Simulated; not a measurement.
## Molecular dynamics of BaSn5

input.yaml

```yaml
accuracy: low
crystal:
  lattice:
    - [5.387346, 0.0, 0.0]
    - [0.0, 7.313057, 0.0]
    - [0.0, 0.0, 20.775965]
  atoms:
    - { symbol: Ba, position: [0.0, 0.5, 0.0481325] }
    - { symbol: Sn, position: [0.0, 0.80338326, 0.18206838] }
    - { symbol: Sn, position: [0.0, 0.0, 0.0481325] }
    - { symbol: Sn, position: [1.0, 0.19661674, 0.18206838] }
    - { symbol: Sn, position: [0.5, 0.19597519, 0.09168807] }
    - { symbol: Sn, position: [0.5, 0.80402481, 0.09168807] }
    - { symbol: Ba, position: [0.5, 0.5, 0.22421816] }
    - { symbol: Sn, position: [0.5, 0.80134183, 0.36890087] }
    - { symbol: Sn, position: [0.5, 0.0, 0.23052817] }
    - { symbol: Sn, position: [0.5, 0.19865817, 0.36890087] }
    - { symbol: Sn, position: [0.0, 0.2958214, 0.32608304] }
    - { symbol: Sn, position: [1.0, 0.7041786, 0.32608304] }
basis:
  ecutwfc: 420.0
kpoints:
  mp_grid: { grid: [3, 2, 1] }
hamiltonian:
  xc: pbesol
scf:
  occupations: { method: fermi_dirac, width: 0.002 }
  lower_state_search: "off"
  max_iter: 92
md:
  timestep: 3
  n_steps: 70
  ensemble: nve
  temperature: 2400.0
  initial_velocities: maxwell_boltzmann
  seed: 414532
  constraints: [{ sites: [0, 2] }]
```

Launched with:

```bash
$ dft run input.yaml --threads 2 --pin off --max-ram 5120MiB --backend cpu --events-out ev --progress --plain --runs-dir out
```

It starts from a relaxed structure.

Output, in part (one step line in 3):

```
md step     0: t =     0.00 fs  T =  2400.0 K  F+E_penalty+E_count = -71225.07464550 eV  E_kin = 3.102240 eV  conserved = -71221.97240553 eV  (25 SCF iters)
md step     3: t =     9.00 fs  T =  2333.4 K  F+E_penalty+E_count = -71224.98847177 eV  E_kin = 3.016207 eV  conserved = -71221.97226443 eV  (18 SCF iters)
md step     6: t =    18.00 fs  T =  2148.0 K  F+E_penalty+E_count = -71224.74843661 eV  E_kin = 2.776490 eV  conserved = -71221.97194652 eV  (6 SCF iters)
md step     9: t =    27.00 fs  T =  1879.0 K  F+E_penalty+E_count = -71224.40005126 eV  E_kin = 2.428745 eV  conserved = -71221.97130577 eV  (30 SCF iters)
md step    12: t =    36.00 fs  T =  1583.6 K  F+E_penalty+E_count = -71224.01792254 eV  E_kin = 2.046973 eV  conserved = -71221.97094977 eV  (9 SCF iters)
md step    15: t =    45.00 fs  T =  1303.1 K  F+E_penalty+E_count = -71223.65514681 eV  E_kin = 1.684432 eV  conserved = -71221.97071511 eV  (6 SCF iters)
md step    18: t =    54.00 fs  T =  1069.8 K  F+E_penalty+E_count = -71223.35323331 eV  E_kin = 1.382782 eV  conserved = -71221.97045132 eV  (3 SCF iters)
md step    21: t =    63.00 fs  T =   911.8 K  F+E_penalty+E_count = -71223.14889870 eV  E_kin = 1.178543 eV  conserved = -71221.97035588 eV  (3 SCF iters)
md step    24: t =    72.00 fs  T =   839.6 K  F+E_penalty+E_count = -71223.05570791 eV  E_kin = 1.085277 eV  conserved = -71221.97043053 eV  (4 SCF iters)
md step    27: t =    81.00 fs  T =   845.3 K  F+E_penalty+E_count = -71223.06330458 eV  E_kin = 1.092668 eV  conserved = -71221.97063692 eV  (2 SCF iters)
md step    30: t =    90.00 fs  T =   906.6 K  F+E_penalty+E_count = -71223.14283983 eV  E_kin = 1.171931 eV  conserved = -71221.97090892 eV  (9 SCF iters)
md step    33: t =    99.00 fs  T =   994.1 K  F+E_penalty+E_count = -71223.25619293 eV  E_kin = 1.285019 eV  conserved = -71221.97117434 eV  (3 SCF iters)
md step    36: t =   108.00 fs  T =  1079.2 K  F+E_penalty+E_count = -71223.36629693 eV  E_kin = 1.394931 eV  conserved = -71221.97136620 eV  (5 SCF iters)
md step    39: t =   117.00 fs  T =  1141.6 K  F+E_penalty+E_count = -71223.44703665 eV  E_kin = 1.475613 eV  conserved = -71221.97142389 eV  (2 SCF iters)
md step    42: t =   126.00 fs  T =  1176.0 K  F+E_penalty+E_count = -71223.49141737 eV  E_kin = 1.520097 eV  conserved = -71221.97132064 eV  (3 SCF iters)
md step    45: t =   135.00 fs  T =  1193.9 K  F+E_penalty+E_count = -71223.51428917 eV  E_kin = 1.543172 eV  conserved = -71221.97111686 eV  (3 SCF iters)
md step    48: t =   144.00 fs  T =  1216.6 K  F+E_penalty+E_count = -71223.54357878 eV  E_kin = 1.572615 eV  conserved = -71221.97096362 eV  (2 SCF iters)
md step    51: t =   153.00 fs  T =  1260.0 K  F+E_penalty+E_count = -71223.59964898 eV  E_kin = 1.628645 eV  conserved = -71221.97100419 eV  (3 SCF iters)
md step    54: t =   162.00 fs  T =  1319.8 K  F+E_penalty+E_count = -71223.67712356 eV  E_kin = 1.705910 eV  conserved = -71221.97121383 eV  (5 SCF iters)
md step    57: t =   171.00 fs  T =  1374.1 K  F+E_penalty+E_count = -71223.74762306 eV  E_kin = 1.776201 eV  conserved = -71221.97142240 eV  (3 SCF iters)
md step    60: t =   180.00 fs  T =  1399.9 K  F+E_penalty+E_count = -71223.78100530 eV  E_kin = 1.809508 eV  conserved = -71221.97149683 eV  (9 SCF iters)
md step    63: t =   189.00 fs  T =  1386.3 K  F+E_penalty+E_count = -71223.76331265 eV  E_kin = 1.791874 eV  conserved = -71221.97143832 eV  (4 SCF iters)
md step    66: t =   198.00 fs  T =  1336.1 K  F+E_penalty+E_count = -71223.69834023 eV  E_kin = 1.727017 eV  conserved = -71221.97132315 eV  (3 SCF iters)
md step    69: t =   207.00 fs  T =  1259.4 K  F+E_penalty+E_count = -71223.59914941 eV  E_kin = 1.627947 eV  conserved = -71221.97120247 eV  (2 SCF iters)
md step    70: t =   210.00 fs  T =  1230.0 K  F+E_penalty+E_count = -71223.56112200 eV  E_kin = 1.589958 eV  conserved = -71221.97116414 eV  (9 SCF iters)
```

The run went to its last step. The conserved energy stayed within 0.18 meV per atom of its start (net change 0.1 meV per atom), so the integration is sound. Over the second half the temperature averaged 0.53 of the 2400 K drawn at the start: a run that starts near a minimum puts about half its kinetic energy into the potential. A run of 0.21 ps of so small a system gives no equilibrium averages. The smearing is very narrow for this mesh. Limits of this set-up: thin slab, slab without dipole correction, a typed lattice constant that wasn't relaxed here, low accuracy level.

Mean squared displacements from the first frame to the last: Ba 0.14 Å², Sn 0.43 Å².

Last frame:

```xyz
12
Lattice="5.3873 0.0000 0.0000 0.0000 7.3131 0.0000 0.0000 0.0000 20.7760" Properties=species:S:1:pos:R:3
Ba 0.000 3.656 1.000
Sn 0.597 6.436 3.669
Sn 0.000 0.000 1.000
Sn 5.772 1.867 3.743
Sn 2.957 1.676 1.794
Sn 2.729 6.025 1.286
Ba 3.203 3.793 4.559
Sn 2.544 6.418 8.136
Sn 2.950 0.173 5.079
Sn 3.046 1.921 7.594
Sn 0.335 2.930 6.688
Sn 5.121 5.993 7.159
```

Run time: 14 min on 2 threads of Arm Neoverse V1 (shared host), peak memory 1.4 GiB.
